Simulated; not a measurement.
Geometry optimisation, DFT PBE, scalar-relativistic, plane waves, PAW.

input.yaml

```yaml
accuracy: low
crystal:
  lattice:
    - [8.787499, 0.0, 0.0]
    - [4.393749, 7.610197, 0.0]
    - [0.0, 0.0, 16.381222]
  atoms:
    - { symbol: K, position: [0.0, 0.0, 0.0610455] }
    - { symbol: Cl, position: [0.3333333, 0.8333333, 0.1705453] }
    - { symbol: K, position: [0.0, 0.5, 0.0610455] }
    - { symbol: Cl, position: [0.3333333, 0.3333333, 0.1705453] }
    - { symbol: K, position: [0.5, 0.0, 0.0610455] }
    - { symbol: Cl, position: [0.8333333, 0.8333333, 0.1705453] }
    - { symbol: K, position: [0.5, 0.5, 0.0610455] }
    - { symbol: Cl, position: [0.8333333, 0.3333333, 0.1705453] }
    - { symbol: K, position: [0.6666667, 0.6666667, 0.2800451] }
    - { symbol: Cl, position: [0.0, 0.5, 0.3895449] }
    - { symbol: K, position: [0.6666667, 0.1666667, 0.2800451] }
    - { symbol: Cl, position: [0.0, 0.0, 0.3895449] }
    - { symbol: K, position: [0.1666667, 0.6666667, 0.2800451] }
    - { symbol: Cl, position: [0.5, 0.5, 0.3895449] }
    - { symbol: K, position: [0.1666667, 0.1666667, 0.2800451] }
    - { symbol: Cl, position: [0.5, 0.0, 0.3895449] }
    - { symbol: Si, position: [0.33751, 0.8275606, 0.4035854], spin: 1.0 }
magnetization:
  spin_polarized: true
basis:
  ecutwfc: 420.0
kpoints:
  mp_grid: { grid: [1, 1, 1] }
hamiltonian:
  xc: pbe
scf:
  occupations: { method: fermi_dirac, width: 0.02 }
  lower_state_search: "off"
relax:
  f_tol: 0.08
  max_steps: 25
  adjacent_minimum: "off"
  constraints: [{ sites: [0, 2, 4, 6] }]
```

Launched with:

```bash
$ dft run input.yaml --threads 2 --pin off --max-ram 5120MiB --backend cpu --events-out ev --progress --plain --runs-dir out
```

Where does it end, and by what steps?

The forces met the threshold. Limits of this set-up: coarse k mesh, thin slab, slab without dipole correction, a typed lattice constant that wasn't relaxed here, low accuracy level. After 8 steps the energy has fallen by 1.670 eV; Si17 moved furthest, 1.36 Å.

| step | energy less start (eV) | largest force component (eV/Å) | accepted |
| --- | --- | --- | --- |
| 0 | 0.0000 | 0.747 | yes |
| 1 | -0.5607 | 0.674 | yes |
| 2 | -0.7927 | 0.480 | yes |
| 3 | -0.9610 | 0.371 | yes |
| 4 | -1.2233 | 0.491 | yes |
| 5 | -1.4698 | 0.332 | yes |
| 6 | -1.6166 | 0.531 | yes |
| 7 | -1.6607 | 0.130 | yes |
| 8 | -1.6705 | 0.024 | yes |

```xyz
17
Lattice="8.7875 0.0000 0.0000 4.3937 7.6102 0.0000 0.0000 0.0000 16.3812" Properties=species:S:1:pos:R:3
K 0.000 0.000 1.000
Cl 6.591 6.342 2.796
K 2.197 3.805 1.000
Cl 4.495 2.478 2.918
K 4.394 0.000 1.000
Cl 10.984 6.458 2.918
K 6.591 3.805 1.000
Cl 8.686 2.478 2.918
K 8.832 5.048 4.718
Cl 2.197 3.805 6.249
K 6.591 1.268 4.964
Cl 0.497 -0.287 6.843
K 4.350 5.048 4.718
Cl 6.591 4.377 6.843
K 2.197 1.319 4.718
Cl 3.897 -0.287 6.843
Si 6.591 6.341 7.974
```

Whether the end is a true minimum wasn't checked by a vibrational analysis.

Time of the run: 39 s on 2 threads of AMD EPYC 9R45 96-Core Processor (Zen 5) (shared host), peak memory 1.2 GiB.
